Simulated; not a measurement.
Crystal: BeCr3.

```xyz
4
Lattice="3.5112 0.0000 0.0000 0.0000 3.5112 0.0000 0.0000 0.0000 3.5112" Properties=species:S:1:pos:R:3 pbc="T T T"
Cr    1.7556    1.7556    0.0000
Cr    1.7556    0.0000    1.7556
Cr    0.0000    1.7556    1.7556
Be    0.0000    0.0000    0.0000
```

The cell comes from a database or a generator and needn't be the stable form of this composition.

- Program: an electronic-structure code
- Task: relaxation of cell and atoms
- Functional: PBEsol
- Potentials or basis: built-in PAW
- Cutoff: 420 eV (not typed: the program's choice for these potentials)
- k mesh: 6 × 6 × 6
- Occupations: fermi-dirac, width 0.05 eV
- Spin: collinear spin, ferromagnetic start
- Starting moments: [3.0, 3.0, 3.0, 0.0] μB
- Hubbard terms: Cr d U = 3 eV

At the start: volume 10.82 Å³/atom.

Where does the relaxation end?

It ends after 22 steps and the volume is 14.50 Å³/atom (+34.0 %); space group P4/mmm (No. 123, to 0.05 Å); moment 3.88 μB per cell.

The path:
```tsv
step	energy change (eV)	largest force (eV/Å)	volume (Å³)
1	0.0000	0.0000	43.29
2	-0.0221	0.0000	42.37
3	-0.0235	0.0000	42.07
4	-0.0235	0.0000	42.09
5	-0.0231	0.0000	42.09
6	-1.5350	0.0000	42.09
7	-2.7753	0.0000	46.93
8	-3.4622	0.0000	52.08
9	-3.6625	0.0000	56.28
10	-3.6631	0.0000	56.19
11	-3.6634	0.0000	56.06
12	-3.8136	0.0000	56.06
13	-3.8721	0.0000	58.38
14	-3.8775	0.0000	58.58
15	-3.8840	0.0000	58.03
16	-3.8869	0.0000	58.29
17	-3.8885	0.0000	57.87
18	-3.8887	0.0000	57.94
19	-3.8919	0.0000	57.94
20	-3.8920	0.0000	58.01
21	-3.8920	0.0000	58.01
22	-3.8920	0.0000	58.01
```

Final structure:
```xyz
4
Lattice="3.2911 0.0000 0.0000 0.0000 4.1982 0.0000 0.0000 0.0000 4.1982" Properties=species:S:1:pos:R:3 pbc="T T T"
Cr    1.6455    2.0991    0.0000
Cr    1.6455    0.0000    2.0991
Cr    0.0000    2.0991    2.0991
Be    0.0000    0.0000    0.0000
```

Caveat: the magnetic or orbital state may not be the lowest; the electronic state changed during the relaxation; the volume moved by over 15 %; the plane-wave basis is chosen anew once the cell has moved, so the energies of steps on either side of that aren't comparable; the PAW data sets come from PBE, with cores solved anew for the run's functional, which leaves a small shift of forces and pressure; the U is typed as a test and isn't derived for this compound; the starting moments weren't kept.

Time and hardware: the PBEsol+U cell relaxation behind this (4 atoms in its input) needed 2.6 min of wall time on 2 threads of Arm Neoverse V2, with a peak memory of 0.64 GiB. The command was `dft run input.yaml --threads 2 --pin off --max-ram 5632MiB --backend cpu --events-out ev --progress --plain --runs-dir out`. The host was shared, so the time is rough. The program was a development build.
